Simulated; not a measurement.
Molecular dynamics of Rb₂GeF₆

input.yaml

```yaml
accuracy: low
crystal:
  lattice:
    - [-2.91, 5.040268, 4.79]
    - [5.82, 0.0, 4.79]
    - [5.82, 10.080536, 0.0]
  atoms:
    - { symbol: Rb, position: [0.5141667, 0.1808333, 0.07625] }
    - { symbol: Rb, position: [0.9858333, 0.3191667, 0.17375] }
    - { symbol: Ge, position: [0.0, 0.0, 0.0] }
    - { symbol: F, position: [0.4625, 0.7505, 0.19675] }
    - { symbol: F, position: [0.1785, 0.0345, 0.05475] }
    - { symbol: F, position: [0.1785, 0.0345, 0.33875] }
    - { symbol: F, position: [0.0375, 0.7495, 0.05325] }
    - { symbol: F, position: [0.3215, 0.4655, 0.91125] }
    - { symbol: F, position: [0.3215, 0.4655, 0.19525] }
    - { symbol: Rb, position: [0.5141667, 0.1808333, 0.57625] }
    - { symbol: Rb, position: [0.9858333, 0.3191667, 0.67375] }
    - { symbol: Ge, position: [0.0, 0.0, 0.5] }
    - { symbol: F, position: [0.4625, 0.7505, 0.69675] }
    - { symbol: F, position: [0.1785, 0.0345, 0.55475] }
    - { symbol: F, position: [0.1785, 0.0345, 0.83875] }
    - { symbol: F, position: [0.0375, 0.7495, 0.55325] }
    - { symbol: F, position: [0.3215, 0.4655, 0.41125] }
    - { symbol: F, position: [0.3215, 0.4655, 0.69525] }
    - { symbol: Rb, position: [0.0141667, 0.6808333, 0.32625] }
    - { symbol: Rb, position: [0.4858333, 0.8191667, 0.42375] }
    - { symbol: Ge, position: [0.5, 0.5, 0.25] }
    - { symbol: F, position: [0.9625, 0.2505, 0.44675] }
    - { symbol: F, position: [0.6785, 0.5345, 0.30475] }
    - { symbol: F, position: [0.6785, 0.5345, 0.58875] }
    - { symbol: F, position: [0.5375, 0.2495, 0.30325] }
    - { symbol: F, position: [0.8215, 0.9655, 0.16125] }
    - { symbol: F, position: [0.8215, 0.9655, 0.44525] }
    - { symbol: Rb, position: [0.0141667, 0.6808333, 0.82625] }
    - { symbol: Rb, position: [0.4858333, 0.8191667, 0.92375] }
    - { symbol: Ge, position: [0.5, 0.5, 0.75] }
    - { symbol: F, position: [0.9625, 0.2505, 0.94675] }
    - { symbol: F, position: [0.6785, 0.5345, 0.80475] }
    - { symbol: F, position: [0.6785, 0.5345, 0.08875] }
    - { symbol: F, position: [0.5375, 0.2495, 0.80325] }
    - { symbol: F, position: [0.8215, 0.9655, 0.66125] }
    - { symbol: F, position: [0.8215, 0.9655, 0.94525] }
basis:
  ecutwfc: 420.0
kpoints:
  mp_grid: { grid: [1, 1, 1] }
hamiltonian:
  xc: lda
scf:
  occupations: { method: fermi_dirac, width: 0.05 }
  lower_state_search: "off"
md:
  timestep: 2
  n_steps: 400
  ensemble: nvt_langevin
  temperature: 500.0
  initial_velocities: maxwell_boltzmann
  seed: 827442
  friction: 0.02
```

Command:

```bash
$ dft run input.yaml --threads 2 --pin off --max-ram 5120MiB --backend cpu --events-out ev --progress --plain --runs-dir out
```

It starts from an unrelaxed structure (largest force component 0.77 eV/Å).

Output, in part (step lines):

```
md step     0: t =     0.00 fs  T =   486.1 K  F+E_penalty+E_count = -61312.14871749 eV  E_kin = 2.262050 eV  (9 SCF iters)
md step     1: t =     2.00 fs  T =   506.6 K  F+E_penalty+E_count = -61312.15404754 eV  E_kin = 2.357600 eV  (8 SCF iters)
md step     2: t =     4.00 fs  T =   481.5 K  F+E_penalty+E_count = -61312.15513228 eV  E_kin = 2.240638 eV  (8 SCF iters)
md step     3: t =     6.00 fs  T =   483.5 K  F+E_penalty+E_count = -61312.14623943 eV  E_kin = 2.249777 eV  (8 SCF iters)
md step     4: t =     8.00 fs  T =   524.8 K  F+E_penalty+E_count = -61312.12945511 eV  E_kin = 2.442073 eV  (8 SCF iters)
md step     5: t =    10.00 fs  T =   488.6 K  F+E_penalty+E_count = -61312.09523819 eV  E_kin = 2.273598 eV  (6 SCF iters)
md step     6: t =    12.00 fs  T =   514.6 K  F+E_penalty+E_count = -61312.04042350 eV  E_kin = 2.394668 eV  (6 SCF iters)
md step     7: t =    14.00 fs  T =   484.5 K  F+E_penalty+E_count = -61311.96607695 eV  E_kin = 2.254672 eV  (7 SCF iters)
[... lines left out ...]
```

The steps, from the saved trajectory:

```csv
time (fs),T (K),potential energy less start (eV)
0,486,0.000
26,332,0.948
52,552,0.984
78,476,1.456
104,337,1.627
130,476,1.608
156,540,1.609
182,381,2.234
208,477,1.858
234,537,2.013
260,529,2.487
286,497,2.547
312,515,2.504
338,508,1.693
364,477,1.767
390,447,1.804
416,446,1.749
442,420,1.827
468,688,1.379
494,523,1.905
520,408,1.738
546,523,1.485
572,551,1.933
598,587,1.658
624,585,1.485
650,524,1.936
676,466,2.014
702,513,2.028
728,603,1.998
754,604,1.659
780,651,2.171
```

The run went to its last step. A run of 0.8 ps of so small a system gives no equilibrium averages. Limits of this set-up: coarse k mesh, low accuracy level.

Mean squared displacements from the first frame to the last, about the centre of mass: Rb 0.13 Å², Ge 0.04 Å², F 0.12 Å².

Last frame:

```xyz
36
Lattice="-2.9100 5.0403 4.7900 5.8200 0.0000 4.7900 5.8200 10.0805 0.0000" Properties=species:S:1:pos:R:3
Rb 0.109 3.415 3.012
Rb -0.118 6.775 6.224
Ge 0.139 -0.101 -0.262
F 4.224 4.101 5.850
F -0.169 1.339 0.822
F 1.379 4.275 0.877
F 4.468 0.327 3.540
F 7.176 10.910 4.194
F 2.893 3.479 3.728
Rb 3.005 8.293 3.532
Rb 3.026 11.764 6.757
Ge 2.895 4.978 -0.010
F 7.188 9.121 5.963
F 3.003 6.321 1.170
F 4.811 8.938 0.630
F 7.522 6.003 3.871
F 4.095 5.673 3.728
F 6.025 8.698 3.986
Rb 5.678 3.176 3.198
Rb 5.934 6.473 6.283
Ge 2.891 4.941 4.822
F 1.143 9.031 5.869
F 2.838 6.533 5.891
F 4.381 9.272 5.813
F 1.498 5.726 3.779
F 4.314 5.978 8.517
F 5.440 8.724 8.436
Rb 9.154 8.045 3.288
Rb 8.970 11.438 6.712
Ge 5.835 10.047 5.042
F 4.255 14.427 5.523
F 5.710 11.173 6.309
F 1.653 4.173 5.894
F 4.556 10.922 3.862
F 7.285 10.416 8.640
F 9.032 13.640 8.050
```

The run took 5 min on 2 threads of AMD EPYC 9R05 (Zen 5), on a shared host, peak memory 0.72 GiB.
